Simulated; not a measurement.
# TaSi2: field gradients as cell or settings change, part 3 of 4

More tests of how the quadrupolar parameters of TaSi2 respond to changes of cell, atoms or settings. The cell is a COD entry. Its positions were relaxed in an earlier run. Planned: z stretched by -3 %, ions relaxed; z stretched by -2 %, ions relaxed; z stretched by -1 %, ions relaxed; z stretched by +1 %, ions relaxed.

DFT, PBE, plane-wave PAW, default files, scalar-relativistic, frozen cores. Earlier steps stand in the parts before.

### Step 4. Z stretched by -1 %, ions relaxed

File input.yaml:

```yaml
crystal:
  lattice:
    - [4.7839004637, 0.0, 0.0]
    - [-2.3919502318, 4.1429793307, 0.0]
    - [0.0, 0.0, 6.5043]
  atoms:
    - { symbol: Ta, position: [0.5, 0.0, 0.0] }
    - { symbol: Ta, position: [0.5, 0.5, 0.6666666667] }
    - { symbol: Ta, position: [0.0, 0.5, 0.3333333333] }
    - { symbol: Si, position: [0.15897, 0.31794, 0.0] }
    - { symbol: Si, position: [0.84103, 0.15897, 0.6666666667] }
    - { symbol: Si, position: [0.68206, 0.84103, 0.3333333333] }
    - { symbol: Si, position: [0.84103, 0.68206, 0.0] }
    - { symbol: Si, position: [0.15897, 0.84103, 0.6666666667] }
    - { symbol: Si, position: [0.31794, 0.15897, 0.3333333333] }
kpoints:
  mp_grid: { grid: [11, 11, 7] }
scf:
  occupations: { method: fermi_dirac, width: 0.05 }
hamiltonian:
  xc: pbe
  pseudopotentials: { kind: paw, frozen_core: stored }
output:
  forces: true
  stress: true
  populations: true
  efg: { quadrupole_moments_barn: { Ta: 3.17 } }
  write_density: true
  write_potential: true
  elf: true
  volumetric_format: npy
relax:
  f_tol: 0.02
  max_steps: 60
```

Command:

```
> dft run input.yaml --threads 4 --pin off --max-ram 8192MiB --backend cpu --events-out ev --progress --plain --runs-dir out
```

The log of the run:

```text
Warning: output.stress: scf.convergence.dr2_threshold = 1e-7 eV (the SCF's general default) is looser than the 9e-10 eV advised for a printed stress (1e-10 eV for each atom of the cell: 9). What an SCF threshold leaves in a stress goes as its square root, and in the free energy as the threshold itself, and one threshold admits the most on a small cell: of the crystals measured, under no hybrid functional and no lock of the moments, on runs that ended without the residual-converged pass, on stresses that held no estimate of that error, the worst erred by over 100 MPa in a component at 1e-7 eV an atom and by under 5 at 1e-10. Every solve of this run answers to scf.convergence.dr2_threshold, and the tensor of one is reported: a single SCF on the reported geometry and on this run's grids (its basis.xc_grid and basis.ecutrho_ratio typed), with scf.convergence.dr2_threshold at 9e-10 eV or tighter, prints it and tightens no other solve. Else set scf.convergence.dr2_threshold to 9e-10 eV or tighter. The threshold is an SCF's pass mark: one that does not reach it within its budget of iterations ends unconverged, or closes short of it on a stop that the run arms, and scf.convergence.dr2_threshold's page says what that costs each kind of run
Warning: RAYON_NUM_THREADS=4 ignored (pool sized by the plan → 4); use --threads N
Ta: output.efg is read without spin–orbit coupling, which moves field gradients at and beside such atoms by some per cent and up to a factor of two; PAW files take it under magnetization.noncollinear and magnetization.spin_orbit
Engine: dft, x86_64-unknown-linux-gnu
Pseudopotentials: kind: paw
Pseudopotential: Ta, paw, valence charge 13, recommended cutoff 420 eV (normal), Ta.paw
Pseudopotential: Si, paw, valence charge 4, recommended cutoff 420 eV (normal), Si.paw
Functional definition: PBE
  parameter kappa = 0.804
  parameter beta = 0.06672455060314922
  exchange = pbe_x(kappa = kappa, mu = beta*pi^2/3)
  correlation = pbe_c(beta = beta)
Crystal: 9 atoms, lattice volume = 128.913 Å³
Basis set: ecut = 420 eV, 2523 PW (Γ), exchange–correlation on 64×64×90 points (8 copies of the dense FFT grid, shifted against one another)
Bands: 41, of which v1, the nominal top of the filled ones, is band 32 counted from 1 (31 counted from 0)
Symmetry: 12 space group operations
Space group: P6422 (ITA 181), of the structure as read, at distance tolerance 5.1e-5 Å
k-points: 64 of 847 (time reversal used)
Non-local potential: Ta, projectors of the file, l = 0: 3, l = 1: 2, l = 2: 2, l = 3: 1
Non-local potential: Si, projectors of the file, l = 0: 2, l = 1: 2, l = 2: 2
PAW form: soft (Blöchl's): semilocal exchange-correlation on the pseudo side does not see the compensation charge
PAW one-centre angular grid: Ta, 590 points (default); XC on 64 Gauss nodes
PAW one-centre angular grid: Si, 110 points (default); XC on 64 Gauss nodes
Initial density: superposition of atomic densities (neutral atoms: chi_scale 0, normalization atom), corrected by the library's trained network
Initial wavefunctions: pseudopotential atomic-orbital guess
Functional: x = pbe(κ = 0.804, μ = 0.2195149727645171), c = pbe(β = 0.06672455060314922)
SCF iter   1: F=—  HF=-33615.878932 eV  |F-HF|=—  |Δ(HF+E_count)|=         —  Δρ=4.00e-3  dr2=1.21e-2  ethr=1.77e-3  ⟨swp⟩=6.9  Hψ=12403  notcnv=0  defer=20
preconditioner: auto → Kerker (q_TF=auto, 2.421 Å⁻¹)  [metal: Δε(μ)=0.004 eV  Ē_g=7.423 eV  σ=0.050 eV  W_gap=0.02  n_scr=22 (ndim 8)  ℏωp=20.4 eV  f_vac=0.000  D(μ)=3.29/eV (n_scr^D=22)]
SCF iter   2: F=—  HF=-33615.880088 eV  |F-HF|=—  |Δ(HF+E_count)|=   1.16e-3  Δρ=2.27e-3  dr2=3.43e-3  ethr=1.92e-5  ⟨swp⟩=2.1  Hψ=3766  notcnv=0  defer=60
SCF iter   3: F=—  HF=-33615.880922 eV  |F-HF|=—  |Δ(HF+E_count)|=   8.35e-4  Δρ=4.51e-4  dr2=2.53e-4  ethr=5.44e-6  ⟨swp⟩=2.0  Hψ=3649  notcnv=0  defer=60
SCF iter   4: F=—  HF=-33615.880897 eV  |F-HF|=—  |Δ(HF+E_count)|=   2.54e-5  Δρ=9.55e-5  dr2=1.27e-5  ethr=4.01e-7  ⟨swp⟩=2.7  Hψ=3606  notcnv=0  defer=60
iter 5 did not close the SCF: its close was put off for the readings that it lacked (scf_convergence_deferred on its scf_iter line)
SCF iter   5: F=-33615.880896 eV  HF=-33615.880896 eV  |F-HF|=8.39e-8  |Δ(HF+E_count)|=   5.35e-7  Δρ=1.52e-5  dr2=2.97e-7  ethr=2.02e-8  ⟨swp⟩=2.2  Hψ=3630  notcnv=0  defer=60
SCF iter   6: F=-33615.880896 eV  HF=-33615.880896 eV  |F-HF|=2.91e-9  |Δ(HF+E_count)|=   2.25e-8  Δρ=2.40e-6  dr2=7.70e-9  ethr=4.71e-10  ⟨swp⟩=6.2  Hψ=16057  notcnv=0
SCF 1 converged in 6 iterations: F = -33615.880896 eV  dr2 = 7.70e-9
relax step   1: F+E_penalty+E_count = -33615.88089646 eV  Δ(F+E_penalty+E_count) = +0.000e0 eV  max|allowed force component| = 2.852e-2 eV/Å  Δτ_max = 0.0000 Å  (6 SCF iters, dr2 threshold 1.00e-5 eV, accepted)
Initial density: handed on by an earlier stage of this run
Initial wavefunctions: those handed on with the density
iter 1 solved again at ethr=6.34e-8 eV; its pass at ethr=3.10e-3 eV (dr2=3.99e-5 eV) is discarded
SCF iter   1: F=—  HF=-33615.881044 eV  |F-HF|=—  |Δ(HF+E_count)|=         —  Δρ=1.28e-4  dr2=4.10e-5  ethr=6.34e-8  ⟨swp⟩=2.1  Hψ=7920  notcnv=0  defer=125
preconditioner: auto → Kerker (q_TF=auto, 2.421 Å⁻¹)  [metal: Δε(μ)=0.004 eV  Ē_g=7.430 eV  σ=0.050 eV  W_gap=0.02  n_scr=22 (ndim 8)  ℏωp=20.4 eV  f_vac=0.000  D(μ)=3.29/eV (n_scr^D=22)]
SCF iter   2: F=—  HF=-33615.881075 eV  |F-HF|=—  |Δ(HF+E_count)|=   3.10e-5  Δρ=7.52e-5  dr2=1.35e-5  ethr=6.34e-8  ⟨swp⟩=1.1  Hψ=2508  notcnv=0  defer=125
SCF iter   3: F=—  HF=-33615.881071 eV  |F-HF|=—  |Δ(HF+E_count)|=   3.71e-6  Δρ=1.16e-5  dr2=4.07e-7  ethr=2.14e-8  ⟨swp⟩=2.0  Hψ=3536  notcnv=0  defer=125
SCF iter   4: F=-33615.881071 eV  HF=-33615.881071 eV  |F-HF|=3.04e-9  |Δ(HF+E_count)|=   1.07e-7  Δρ=3.34e-6  dr2=1.11e-8  ethr=1.59e-10  ⟨swp⟩=8.7  Hψ=15515  notcnv=0
SCF 2 converged in 4 iterations: F = -33615.881071 eV  dr2 = 1.11e-8
relax step   2: F+E_penalty+E_count = -33615.88107120 eV  Δ(F+E_penalty+E_count) = -1.747e-4 eV  max|allowed force component| = 1.222e-3 eV/Å  Δτ_max = 0.0021 Å  (4 SCF iters, accepted)
NSCF: frozen V_eff on 64 k-points
the band table was solved once a step of the walk had ended and its energy, with any forces and stress, was formed, with the checks that follow a solve (12798 applications of the Hamiltonian). They found nothing against the state; the energy, forces and stress were not computed again (output.eigenvalues in the input reference)
SCF converged after 4 iterations
Free energy (F): -33615.881071 eV
Harris-Foulkes:  -33615.881071 eV  (|F-HF|=3.04e-9)
Internal energy: -33615.854228 eV  (E = F + TS)
E sigma→0 (E₀):  -33615.867649 eV
Entropy (-TS):   -0.026844 eV (-2.983 meV/atom)
Fermi energy:    15.355347 eV
--- Per-component energies (eV) ---
  E_band       = -245.280409
  E_kinetic    = 1365.350107
  E_local      = -2321.536099  (includes V_loc(G=0)·N_el)
  E_nonlocal   = 197.219686
  E_hartree    = 890.500264
  E_xc         = -999.631972
  E_vxc        = -910.401452  (∫ρ·V_xc dr)
  E_paw        = -28268.100272  (= ΣΔE_a)
  E_vpaw       = -356.912083  (= ΣTr[D̂ρ^β])
  E_aug_tail   = 0.000462  (compensation charges beyond the density's cutoff)
  E_ewald      = -4479.656403
  E_smearing   = -0.026844  (= −TS)
  E_closure    = 0.000000  (closes the sum)
  Σ components = -33615.881071   (vs F -33615.881071, Δ=0.00e0)
--- Forces (eV/Å), atoms counted from 1 ---
  atom   1  Ta    -0.00000000     0.00000000    -0.00000000
  atom   2  Ta     0.00000000    -0.00000000     0.00000000
  atom   3  Ta     0.00000000     0.00000000    -0.00000000
  atom   4  Si     0.00000000     0.00122216    -0.00000000
  atom   5  Si    -0.00105842     0.00061108     0.00000000
  atom   6  Si    -0.00105842    -0.00061108    -0.00000000
  atom   7  Si    -0.00000000    -0.00122216    -0.00000000
  atom   8  Si     0.00105842    -0.00061108     0.00000000
  atom   9  Si     0.00105842     0.00061108    -0.00000000
  max |Σ_I F_I| component: 3.86e-17 eV/Å
--- Stress (GPa, compression-positive) ---
        3.187612      -0.000000       0.000000
       -0.000000       3.187612      -0.000000
        0.000000       0.000000       8.089335
  P = ⅓ Tr σ = 4.8215 GPa (48.215 kbar)
--- PAW observables at the nuclei: V_zz in 10²¹ V/m², potentials from the cell's mean, atoms counted from 1 ---
  atom   1  Ta V_zz =    +6.937314   η = 0.1495   by run symmetry: allowed   C_q = +531.7469 MHz
            electrostatic potential = -14495.353839 V   contact ρ = none
  atom   2  Ta V_zz =    +6.937314   η = 0.1495   by run symmetry: allowed   C_q = +531.7469 MHz
            electrostatic potential = -14495.353839 V   contact ρ = none
  atom   3  Ta V_zz =    +6.937314   η = 0.1495   by run symmetry: allowed   C_q = +531.7469 MHz
            electrostatic potential = -14495.353839 V   contact ρ = none
  atom   4  Si V_zz =    -2.878230   η = 0.4327   by run symmetry: allowed
            electrostatic potential = -1369.431349 V   contact ρ = none
  atom   5  Si V_zz =    -2.878230   η = 0.4327   by run symmetry: allowed
            electrostatic potential = -1369.431349 V   contact ρ = none
  atom   6  Si V_zz =    -2.878230   η = 0.4327   by run symmetry: allowed
            electrostatic potential = -1369.431349 V   contact ρ = none
  atom   7  Si V_zz =    -2.878230   η = 0.4327   by run symmetry: allowed
            electrostatic potential = -1369.431349 V   contact ρ = none
  atom   8  Si V_zz =    -2.878230   η = 0.4327   by run symmetry: allowed
            electrostatic potential = -1369.431349 V   contact ρ = none
  atom   9  Si V_zz =    -2.878230   η = 0.4327   by run symmetry: allowed
            electrostatic potential = -1369.431349 V   contact ρ = none
--- Band table (eV; the first three rows and the last of 64) ---
  k-point 0: bands = ["-52.2358", "-52.2194", "-52.2194", "-18.9414", "-18.9331", "-18.9331", "-18.8743", "-18.8743", "-18.7703", "-18.7646", "-18.7604", "-18.7604", "1.9076", "5.2947", "5.2947", "8.7387", "9.3340", "9.3340", "9.4800", "9.4800", "10.5042", "11.5306", "11.5306", "11.9121", "12.7590", "12.7590", "12.8569", "12.9337", "12.9337", "13.1396", "13.1396", "13.8537", "16.1469", "18.3338", "18.3338", "18.9062", "18.9467", "18.9528", "19.2785", "19.2785", "19.5198"]
  k-point 1: bands = ["-52.2353", "-52.2224", "-52.2169", "-18.9565", "-18.9377", "-18.9043", "-18.8777", "-18.8741", "-18.7754", "-18.7718", "-18.7700", "-18.7445", "1.9897", "4.5288", "6.0561", "8.8086", "9.0898", "9.3706", "9.6147", "9.8007", "10.4807", "10.7883", "11.3582", "11.6752", "12.6110", "12.8514", "12.9471", "13.1210", "13.1664", "13.2089", "13.6003", "13.8112", "16.4386", "17.7976", "18.5043", "18.6474", "18.9127", "19.1538", "19.1613", "19.3489", "19.5383"]
  k-point 2: bands = ["-52.2339", "-52.2257", "-52.2151", "-18.9729", "-18.9273", "-18.8811", "-18.8807", "-18.8723", "-18.7858", "-18.7843", "-18.7758", "-18.7319", "2.2330", "3.8035", "6.7678", "8.9121", "9.0118", "9.4494", "9.7419", "9.8916", "10.4121", "10.5172", "10.7800", "11.1535", "12.5500", "12.8078", "13.0804", "13.1613", "13.1753", "13.3247", "13.7140", "14.8143", "16.9892", "17.7550", "18.1192", "18.6228", "18.7871", "18.8942", "19.2121", "19.2769", "19.4698"]
  k-point 63: bands = ["-52.2301", "-52.2233", "-52.2211", "-18.9814", "-18.9628", "-18.9440", "-18.8584", "-18.8418", "-18.7992", "-18.7662", "-18.7491", "-18.7357", "4.5960", "4.9916", "5.3919", "6.0942", "6.6353", "7.5692", "9.7816", "10.2606", "10.7128", "11.2830", "12.4276", "12.5185", "12.7014", "12.8163", "12.8983", "12.9567", "14.2822", "14.6798", "15.1744", "15.2474", "16.4141", "16.9988", "17.1743", "17.6681", "17.9852", "18.2840", "18.6675", "18.8465", "18.9787"]
--- Relaxed structure (2 steps of the walk, 2 accepted, 0 SCFs on fresh bases) ---
  F+E_penalty+E_count = -33615.88107120 eV   max|allowed force component| = 1.222e-3 eV/Å
  atoms:
    - { symbol: Ta, position: [0.5, 0.0, -3.646429379246868e-35] }
    - { symbol: Ta, position: [0.5, 0.5, 0.6666666666666666] }
    - { symbol: Ta, position: [2.7755575615628914e-17, 0.5, 0.3333333333333333] }
    - { symbol: Si, position: [0.15871261929072789, 0.3174252385814557, -1.672422497248564e-35] }
    - { symbol: Si, position: [0.8412873807092723, 0.15871261929072783, 0.6666666666666666] }
    - { symbol: Si, position: [0.6825747614185445, 0.8412873807092722, 0.3333333333333333] }
    - { symbol: Si, position: [0.8412873807092723, 0.6825747614185443, -1.672422497248564e-35] }
    - { symbol: Si, position: [0.15871261929072794, 0.8412873807092723, 0.6666666666666666] }
    - { symbol: Si, position: [0.31742523858145566, 0.15871261929072783, 0.3333333333333333] }
--- Löwdin populations: 9 sites ---
  site symbol       q [e]
     0     Ta     12.8698
     1     Ta     12.8698
     2     Ta     12.8698
     3     Si      3.9612
     4     Si      3.9612
     5     Si      3.9612
     6     Si      3.9612
     7     Si      3.9612
     8     Si      3.9612
  spilling = 0.009900 (of n_electrons = 63.000000)
```

Run time: 19 s. Hardware: 4 threads of Intel Xeon Platinum 8259CL at 2.50GHz (Skylake/Cascade Lake), shared host; peak memory 0.72 GiB.

The steps of the relaxation:

| step | energy change (eV) | largest force component (eV/Å) |
| --- | --- | --- |
| 1 | 0.0000 | 0.029 |
| 2 | -0.0002 | 0.001 |

Atom 5 and its like (Si) moved farthest, 0.002 Å; the mean move was 0.001 Å.

The run ends with no gap over 0.1 eV on the mesh, largest force 0.001 eV/Å, pressure 4.8 GPa.

Against step 2 (V_zz in 10²¹ V/m²):

| site | atoms | V_zz, step 2 | V_zz, step 4 | η, step 2 | η, step 4 |
| --- | --- | --- | --- | --- | --- |
| Ta | 1, 2, 3 | 9.18 | 6.94 | 0.58 | 0.15 |
| Si | 4, 5, 6, … | -3.25 | -2.88 | 0.32 | 0.43 |

The sizes of the gradients above 0.15 moved by 24 % at Ta (9.18 to 6.94). With rigid cores the core electrons don't respond to the crystal's field.

Density in a lattice plane of the grid's cell (edges 4.78 and 4.78 Å, at 0.333 of the third edge), which holds Ta and Si.

Values in e/Å³, 12 rows by 12 columns:
```
0.32 0.35 0.40 0.38 0.30 0.24 0.30 0.36 0.20 0.16 0.35 0.37
0.29 0.31 0.34 0.29 0.24 0.27 0.38 0.24 0.05 0.16 0.41 0.35
0.35 0.51 0.50 0.32 0.26 0.33 0.41 0.24 0.20 0.40 0.40 0.31
1.68 2.62 1.68 0.47 0.28 0.33 0.38 0.36 0.39 0.38 0.34 0.51
4.53 4.53 2.60 0.47 0.26 0.27 0.30 0.30 0.29 0.29 0.50 2.62
3.07 4.53 1.68 0.32 0.24 0.24 0.25 0.24 0.24 0.32 1.68 4.53
4.53 2.62 0.50 0.29 0.29 0.30 0.30 0.27 0.26 0.47 2.60 4.53
1.68 0.51 0.34 0.38 0.39 0.36 0.38 0.33 0.28 0.47 1.68 2.62
0.35 0.31 0.40 0.40 0.20 0.24 0.41 0.33 0.26 0.32 0.50 0.51
0.29 0.35 0.41 0.16 0.05 0.24 0.38 0.27 0.24 0.29 0.34 0.31
0.32 0.37 0.35 0.16 0.20 0.36 0.30 0.24 0.30 0.38 0.40 0.35
0.33 0.37 0.41 0.40 0.39 0.30 0.25 0.30 0.39 0.40 0.41 0.37
```
Columns run along the first of these edges and rows up along the second, over one cell in 12 and 12 even steps from the bottom left corner. Atoms in the plane (fractional): Ta at (0.00, 0.50), Si at (0.68, 0.84), Si at (0.32, 0.16).

ELF in the same plane.

Ten even steps from ' ' (0.00) to '@' (0.74):
```
%%%%@@@@@@@@@@@@%%##**++**####**++======**%%@@%%
%%%%%%@@@@@@%%%%##******####++----==----**%%@@%%
##************++++++**%%%%**==--**++--==##@@@@%%
====------------==**%%@@%%**--==++--==##@@@@%%**
::::::::::::::::==##@@@@%%**------==##@@@@%%++--
==++****++--::::==##@@@@%%**====**%%@@@@%%++--::
%%@@@@@@%%++::::==##%%@@%%##**##%%@@%%##==::--**
%%##%%@@@@**::::==**############%%##**--::==%%@@
::::**@@@@++::::==****************++--::==%%@@**
  ..##@@##--::--++++++++++++++++++--::--##@@##..
::**@@%%==::--++****************==::::++@@@@**::
%%@@%%==::--**##%%############**==::::**@@@@%%##
%%**--::==##%%@@%%##**##%%@@%%##==::::++%%@@@@@@
==::--++%%@@@@%%**====**%%@@@@##==::::--++****++
::--++%%@@@@##==------**%%@@@@##==::::::::::::::
==**%%@@@@##==--++==--**%%@@%%**==------------==
##%%@@@@##==--++**--==**%%%%**++++++************
%%%%@@%%**----==----++####******##%%%%@@@@@@%%%%
%%%%@@%%**======++**####**++**##%%@@@@@@@@@@@@%%
%%%%@@@@%%######%%%%##**++**##%%%%######%%@@@@%%
```
Columns run along the first of these edges and rows up along the second, over one cell in 24 and 20 even steps from the bottom left corner. Atoms in the plane (fractional): Ta at (0.00, 0.50), Si at (0.68, 0.84), Si at (0.32, 0.16).

Both are smooth fields of the valence electrons: close to the nuclei they are not physical.

Outside the cores ELF peaks at 0.77 beside Si, off the lines to its neighbours, 1.0 Å from Si; 0.77 on the Si–Ta line, 0.9 Å from Si; 0.74 on the Si–Si line, 1.0 Å from Si.

[end of part 3 of 4]
